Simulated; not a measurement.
# BaMg2P2: normal modes and further scans, part 2 of 2

Aim: for BaMg2P2, compute the harmonic modes and trace the energy along mode 4.

DFT LDA, scalar-relativistic, plane waves, PAW.

### 9 x = -0.150 Å

Contents of input.yaml:

```yaml
crystal:
  lattice:
    - [4.3742770079, 0.0, 0.0]
    - [-2.1871385039, 3.788235012, 0.0]
    - [0.0, 0.0, 7.62668553]
  atoms:
    - { symbol: Ba, position: [-0.0258764841, 0.0, 0.0] }
    - { symbol: Mg, position: [0.7009580478, 0.3333333333, 0.37813727] }
    - { symbol: Mg, position: [0.3676247145, 0.6666666667, 0.62186273] }
    - { symbol: P, position: [0.6971220549, 0.3333333333, 0.72124853] }
    - { symbol: P, position: [0.3637887216, 0.6666666667, 0.27875147] }
basis:
  ecutwfc: 420
kpoints:
  mp_grid: { grid: [9, 9, 4] }
hamiltonian:
  xc: lda
scf:
  occupations: { method: gaussian, width: 0.05 }
output:
  forces: true
  stress: true
  eigenvalues: true
```

Command:

```sh
dft run input.yaml --threads 2 --pin off --max-ram 2560MiB --backend cpu --events-out ev --progress --plain --runs-dir out
```

Output (excerpt; [...] marks lines left out):

```text
Warning: RAYON_NUM_THREADS=2 ignored (pool sized by the plan → 2); use --threads N
[...]
Pseudopotentials: kind: paw
Pseudopotential: Ba, paw, valence charge 10, recommended cutoff 420 eV (normal), Ba.paw
Pseudopotential: Mg, paw, valence charge 10, recommended cutoff 420 eV (normal), Mg.paw
Pseudopotential: P, paw, valence charge 5, recommended cutoff 420 eV (normal), P.paw
Functional definition: SPW92
[...]
Crystal: 5 atoms, lattice volume = 126.380 Å³
Basis set: ecut = 420 eV, 2503 PW (Γ)
Bands: 25, of which v1, the nominal top of the filled ones, is band 20 counted from 1 (19 counted from 0)
Symmetry: 2 space group operations
Space group: C2 (ITA 5), of the structure as read, at distance tolerance 5.0e-5 Å
k-points: 95 of 324 (time reversal used)
[...]
SCF iter   1: F=—  HF=-11039.521663 eV  |F-HF|=—  |Δ(HF+E_count)|=         —  Δρ=5.63e-3  dr2=3.87e-2  ethr=1.77e-3  ⟨swp⟩=8.5  Hψ=13775  notcnv=0
[...]
SCF iter   7: F=-11039.504377 eV  HF=-11039.504377 eV  |F-HF|=1.85e-9  |Δ(HF+E_count)|=   3.65e-8  Δρ=1.50e-6  dr2=6.34e-9  ethr=2.50e-10  ⟨swp⟩=7.3  Hψ=11138  notcnv=0
[...]
SCF converged after 7 iterations
Free energy (F): -11039.504377 eV
[...]
E sigma→0 (E₀):  -11039.504377 eV
Fermi energy:    6.502259 eV
[...]
--- Forces (eV/Å), atoms counted from 1 ---
  atom   1  Ba     0.50765115    -0.00000000    -0.00000000
  atom   2  Mg    -0.11351007     0.01531231    -0.04135604
  atom   3  Mg    -0.11351007    -0.01531231     0.04135604
  atom   4  P     -0.14031264     0.04497713     0.10552486
  atom   5  P     -0.14031264    -0.04497713    -0.10552486
[...]
--- Stress (GPa, compression-positive) ---
       -2.634788      -0.000000      -0.000000
       -0.000000      -2.791506      -0.251305
       -0.000000      -0.251305      -2.671664
  P = ⅓ Tr σ = -2.6993 GPa (-26.993 kbar)
--- Band table (eV; the first three rows and the last of 95) ---
[... band rows left out ...]
[...]
```

Run time: 12 s. Hardware: 2 threads of an x86-64 CPU, shared host; peak memory 0.62 GiB.

### 10 Point x = 0.075 Å

Contents of input.yaml:

```yaml
crystal:
  lattice:
    - [4.3742770079, 0.0, 0.0]
    - [-2.1871385039, 3.788235012, 0.0]
    - [0.0, 0.0, 7.62668553]
  atoms:
    - { symbol: Ba, position: [0.012938242, 0.0, 0.0] }
    - { symbol: Mg, position: [0.6495209761, 0.3333333333, 0.37813727] }
    - { symbol: Mg, position: [0.3161876428, 0.6666666667, 0.62186273] }
    - { symbol: P, position: [0.6514389726, 0.3333333333, 0.72124853] }
    - { symbol: P, position: [0.3181056392, 0.6666666667, 0.27875147] }
basis:
  ecutwfc: 420
kpoints:
  mp_grid: { grid: [9, 9, 4] }
hamiltonian:
  xc: lda
scf:
  occupations: { method: gaussian, width: 0.05 }
output:
  forces: true
  stress: true
  eigenvalues: true
```

Command:

```sh
dft run input.yaml --threads 2 --pin off --max-ram 2560MiB --backend cpu --events-out ev --progress --plain --runs-dir out
```

Output (excerpt; [...] marks lines left out):

```text
Warning: RAYON_NUM_THREADS=2 ignored (pool sized by the plan → 2); use --threads N
[...]
[... 5 set-up lines as earlier in the session ...]
[...]
Crystal: 5 atoms, lattice volume = 126.380 Å³
Basis set: ecut = 420 eV, 2503 PW (Γ)
Bands: 25, of which v1, the nominal top of the filled ones, is band 20 counted from 1 (19 counted from 0)
[... 2 set-up lines as earlier in the session ...]
k-points: 95 of 324 (time reversal used)
[...]
SCF iter   1: F=—  HF=-11039.569127 eV  |F-HF|=—  |Δ(HF+E_count)|=         —  Δρ=5.61e-3  dr2=3.84e-2  ethr=1.77e-3  ⟨swp⟩=8.4  Hψ=13779  notcnv=0
[...]
SCF iter   7: F=-11039.551924 eV  HF=-11039.551924 eV  |F-HF|=2.67e-9  |Δ(HF+E_count)|=   3.65e-8  Δρ=1.59e-6  dr2=7.35e-9  ethr=2.50e-10  ⟨swp⟩=7.3  Hψ=11166  notcnv=0
[...]
SCF converged after 7 iterations
Free energy (F): -11039.551924 eV
[...]
E sigma→0 (E₀):  -11039.551924 eV
Fermi energy:    6.506918 eV
[...]
--- Forces (eV/Å), atoms counted from 1 ---
  atom   1  Ba    -0.24509535     0.00000000     0.00000000
  atom   2  Mg     0.05678641     0.00387594    -0.05625802
  atom   3  Mg     0.05678641    -0.00387594     0.05625802
  atom   4  P      0.06575925     0.01108012     0.15630833
  atom   5  P      0.06575925    -0.01108012    -0.15630833
[...]
--- Stress (GPa, compression-positive) ---
       -2.782491      -0.000000      -0.000000
       -0.000000      -2.823702      -0.062409
       -0.000000      -0.062409      -3.069668
  P = ⅓ Tr σ = -2.8920 GPa (-28.920 kbar)
--- Band table (eV; the first three rows and the last of 95) ---
[... band rows left out ...]
[...]
```

Run time: 12 s. Hardware: 2 threads of an x86-64 CPU, shared host; peak memory 0.63 GiB.

### 11 At x = 0.263 Å

Contents of input.yaml:

```yaml
crystal:
  lattice:
    - [4.3742770079, 0.0, 0.0]
    - [-2.1871385039, 3.788235012, 0.0]
    - [0.0, 0.0, 7.62668553]
  atoms:
    - { symbol: Ba, position: [0.0452838471, 0.0, 0.0] }
    - { symbol: Mg, position: [0.6066567497, 0.3333333333, 0.37813727] }
    - { symbol: Mg, position: [0.2733234164, 0.6666666667, 0.62186273] }
    - { symbol: P, position: [0.6133697373, 0.3333333333, 0.72124853] }
    - { symbol: P, position: [0.2800364039, 0.6666666667, 0.27875147] }
basis:
  ecutwfc: 420
kpoints:
  mp_grid: { grid: [9, 9, 4] }
hamiltonian:
  xc: lda
scf:
  occupations: { method: gaussian, width: 0.05 }
output:
  forces: true
  stress: true
  eigenvalues: true
```

Command:

```sh
dft run input.yaml --threads 2 --pin off --max-ram 2560MiB --backend cpu --events-out ev --progress --plain --runs-dir out
```

Output (excerpt; [...] marks lines left out):

```text
[...]
SCF converged after 7 iterations
Free energy (F): -11039.366252 eV
[...]
E sigma→0 (E₀):  -11039.366252 eV
Fermi energy:    6.501491 eV
[...]
--- Forces (eV/Å), atoms counted from 1 ---
  atom   1  Ba    -0.95665866     0.00000000     0.00000000
  atom   2  Mg     0.19787207     0.04531129    -0.00074633
  atom   3  Mg     0.19787207    -0.04531129     0.00074633
  atom   4  P      0.28045508     0.14257089    -0.04065246
  atom   5  P      0.28045508    -0.14257089     0.04065246
[...]
--- Stress (GPa, compression-positive) ---
       -2.259923      -0.000000      -0.000000
       -0.000000      -2.669499      -0.785062
       -0.000000      -0.785062      -1.538223
  P = ⅓ Tr σ = -2.1559 GPa (-21.559 kbar)
--- Band table (eV; the first three rows and the last of 95) ---
  k-point 0: bands = ["-68.3113", "-68.3093", "-35.7499", "-35.7412", "-35.7390", "-35.7386", "-35.7281", "-35.7279", "-21.0421", "-6.5749", "-6.0890", "-6.0611", "-3.5773", "-2.2907", "2.7309", "5.1735", "5.2449", "5.8263", "5.8346", "5.8755", "7.6151", "8.1353", "8.4901", "9.4555"]
[...]
```

Run time: 13 s. Hardware: 2 threads of an x86-64 CPU, shared host; peak memory 0.6 GiB.

### 12 x = 0.188 Å

Contents of input.yaml:

```yaml
crystal:
  lattice:
    - [4.3742770079, 0.0, 0.0]
    - [-2.1871385039, 3.788235012, 0.0]
    - [0.0, 0.0, 7.62668553]
  atoms:
    - { symbol: Ba, position: [0.0323456051, 0.0, 0.0] }
    - { symbol: Mg, position: [0.6238024403, 0.3333333333, 0.37813727] }
    - { symbol: Mg, position: [0.2904691069, 0.6666666667, 0.62186273] }
    - { symbol: P, position: [0.6285974314, 0.3333333333, 0.72124853] }
    - { symbol: P, position: [0.2952640981, 0.6666666667, 0.27875147] }
basis:
  ecutwfc: 420
kpoints:
  mp_grid: { grid: [9, 9, 4] }
hamiltonian:
  xc: lda
scf:
  occupations: { method: gaussian, width: 0.05 }
output:
  forces: true
  stress: true
  eigenvalues: true
```

Command:

```sh
dft run input.yaml --threads 2 --pin off --max-ram 2560MiB --backend cpu --events-out ev --progress --plain --runs-dir out
```

Output (excerpt; [...] marks lines left out):

```text
[...]
SCF converged after 7 iterations
Free energy (F): -11039.467708 eV
[...]
E sigma→0 (E₀):  -11039.467708 eV
Fermi energy:    6.500485 eV
[...]
--- Forces (eV/Å), atoms counted from 1 ---
  atom   1  Ba    -0.64934377     0.00000000     0.00000000
  atom   2  Mg     0.14178283     0.02370125    -0.03022986
  atom   3  Mg     0.14178283    -0.02370125     0.03022986
  atom   4  P      0.18288625     0.07099488     0.06656543
  atom   5  P      0.18288625    -0.07099488    -0.06656543
[...]
--- Stress (GPa, compression-positive) ---
       -2.527681      -0.000000      -0.000000
       -0.000000      -2.762817      -0.394741
       -0.000000      -0.394741      -2.367853
  P = ⅓ Tr σ = -2.5528 GPa (-25.528 kbar)
--- Band table (eV; the first three rows and the last of 95) ---
  k-point 0: bands = ["-68.2988", "-68.2968", "-35.7369", "-35.7280", "-35.7261", "-35.7259", "-35.7164", "-35.7163", "-21.0649", "-6.5575", "-6.0922", "-6.0769", "-3.5770", "-2.3089", "2.7192", "5.1748", "5.2085", "5.8666", "5.8940", "5.9110", "7.6475", "8.2657", "8.5225", "9.4255"]
[...]
```

It took 13 s on 2 threads of an x86-64 CPU, shared host; peak memory 0.63 GiB.

### 13 Results of the scan

All points in order; energies are free energies above the reference cell:

```
 x (Å)  ΔE (meV/cell)  force along the mode (eV/Å)  pressure (GPa)  gap on the mesh (eV)
-0.300          266.9                        1.893            -1.9                  1.29
-0.150           63.0                        0.859            -2.7                  1.15
 0.000            0.0                        0.000            -3.0                  1.08
 0.075           15.5                       -0.415            -2.9                  1.10
 0.188           99.7                       -1.098            -2.6                  1.18
 0.225          145.6                       -1.351            -2.4                  1.22
 0.263          201.1                       -1.616            -2.2                  1.25
```

Not run, since symmetry makes them alike: 0.300 repeats -0.300, -0.225 repeats 0.225, 0.150 repeats -0.150, -0.075 repeats 0.075. Energy, pressure and gap are the same there.

### 14 Outcome

The summary covers parts 1 to 2.

| quantity | value |
| --- | --- |
| modes | 15 from 0 to 298 cm⁻¹ |
| harmonic wavenumber of the mode (frozen normal mode) | 92 cm⁻¹ |
| the same from the force at an amplitude of 0.075 Å (frozen normal mode) | 93 cm⁻¹ |
| step 7, run with mp_grid.shift [0.5, 0.5, 0.5] (against step 6) | 0.0 meV/atom; the gap on the mesh goes from 1.29 to 1.33 eV |

Normal modes: the cell is stable against its own zone-centre modes, which says nothing of other wave vectors. Frozen normal mode: the force at the smallest amplitude gives 93 cm⁻¹ against 92 cm⁻¹ from the phonon run, so the curve is close to a parabola there. The undisturbed cell stays the lowest of the sampled points. The gap on the mesh stays between 1.08 and 1.29 eV.
